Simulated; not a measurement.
This script for a run that restarts from a saved state of ZnSnSb₂, space group P-4m2 with the DFT code, driven from Python holds a mistake.

`restart_znsnsb2.py`:
```python
"""Start a denser mesh for ZnSnSb2 from a saved density."""

import warnings

import dft as az

FUNCTIONAL = "lda"
FILLING = "Fixed"

warnings.simplefilter("ignore", az.DeckWarning)

cell = (
    az.Lattice.of([4.48564, 0.0, 0.0], [0.0, 4.48564, 0.0], [0.0, 0.0, 6.27554])
    .atom("Zn", [0.0, 0.0, 0.0])
    .atom("Sn", [0.5, 0.5, 0.5])
    .atom("Sb", [0.0, 0.5, 0.2224])
    .atom("Sb", [0.5, 0.0, 0.7776])
)

calculation = (
    cell.calculation()
    .functional(FUNCTIONAL)
    .pseudopotentials("paw")
    .occupations(FILLING)
)
coarse = calculation.kpoints(*(3, 3, 2)).checkpoint(write="ground.run").run(threads=1, pin="off").report
warm = calculation.kpoints(*(5, 5, 4)).checkpoint(read="ground.run").run(threads=1, pin="off").report
cold = calculation.kpoints(*(5, 5, 4)).run(threads=1, pin="off").report
for label, report in (("coarse", coarse), ("fine, from the saved density", warm), ("fine, fresh start", cold)):
    print(f"{label:30s} F = {report['free_energy_ev']:.5f} eV  iterations {report['n_iterations']}")
```

```console
$ python restart_znsnsb2.py
RunWarning: a fill by count may have filled part of one level: at k-index 0 the highest filled band, 7.246432 eV, and the lowest empty band, 7.246432 eV, stand 1.415e-10 eV apart, within the solve's [...]
RunWarning: iter 1: σ=0 fill of 28 bands saw a band overlap (occupied 7.2464 eV > unoccupied 7.2316 eV) — on an unconverged iterate often a transient of an unconverged empty band; one that stands at [...]
RunWarning: the bands overlap at the fill by count (28 filled at each k-point of a channel): the highest filled level, 7.236761 eV at k-index 0, stands 0.0197 eV over the lowest empty one, 7.217044 [...]
coarse                         F = -21797.16699 eV  iterations 7
fine, from the saved density   F = -21797.39299 eV  iterations 7
fine, fresh start              F = -21797.39299 eV  iterations 8
```
(Warnings from the package without file and line, shortened, repeats left out.)

The script ran to its end, but the result can't be trusted. Why?

The fault: fixed occupations, though the bands overlap at this level of theory. Mended:

```diff
--- before
+++ after
@@ -7,3 +7,4 @@
 FUNCTIONAL = "lda"
-FILLING = "Fixed"
+FILLING = "fermi_dirac"
+SMEARING_WIDTH = 0.1
 
@@ -23,3 +24,3 @@
     .pseudopotentials("paw")
-    .occupations(FILLING)
+    .occupations(FILLING, width=SMEARING_WIDTH)
 )
```

With that change:

`python restart_znsnsb2.py` gives:
```text
coarse                         F = -21797.18394 eV  iterations 7
fine, from the saved density   F = -21797.40291 eV  iterations 8
fine, fresh start              F = -21797.40291 eV  iterations 8
```

Reading the output:
- Absolute energies stand on the zero of these potentials, so only differences at equal settings mean something. A total without «per atom» is that of the cell as typed.
- The structure comes from a database of computed cells and needn't be a stable or known phase.
- It ran for 16 s on 1 thread of Arm Neoverse V1, on a shared host, peak memory 0.42 GiB.

(Lines on the test bed's own set-up are left out of the output.)
